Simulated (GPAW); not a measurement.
Runs of GPAW 26.7.0 on Ti3S2. Symmetry: R32, No. 155, trigonal system. The conventional cell has a = 5.426 Å, b = 5.426 Å, c = 9.713 Å, α = 90.00°, β = 90.00°, γ = 120.00°. Ti (site symmetry 2) is surrounded by 4 S at 2.42 to 2.44 Å. S (site symmetry 3) is surrounded by 6 Ti at 2.42 to 2.44 Å. The cell comes from a database or a generator and needn't be the stable form of this composition.

```csv
level,gap on the mesh (eV),pressure (GPa),relaxed volume (Å³/atom),largest force (eV/Å)
PBEsol+D4,none,0.0,15.75,0.01
PBEsol+D3(BJ)+ATM,none,-0.1,(b),0.01
PBEsol+D3(BJ),none,-0.1,15.36,0.01
PBEsol+D3,none,-0.1,(a),0.02
PBEsol,none,0.0,15.95,0.01
```

Alike in all rows: task relaxation of cell and atoms; potentials or basis PAW data sets generated in the run's folder for this functional, pw; no spin polarisation; cell relaxed; k mesh 5 × 5 × 5; cutoff (eV) 600; smearing fermi-dirac 0.05 eV.

Task: Fill in the values left out.

Result: (a) 15.60; (b) 15.46.

Caveats: the real-space grid changes only in steps as the cell moves; pairwise dispersion overbinds metals, which lowers pressure and volume (some runs).

A gap of «none» marks a metal or a gap under the smearing width.

Time and hardware: 5 timed runs behind this (inputs of 5 atoms) took 2.9 to 3.8 min of wall time each (median 3.5 min), on one thread of AMD EPYC 9R45 (Zen 5). Of these: PBEsol+D3 cell relaxation, 2.9 min; PBEsol+D4 cell relaxation, 3.8 min. Each time covers all that its run computed. The hosts were shared with other jobs.
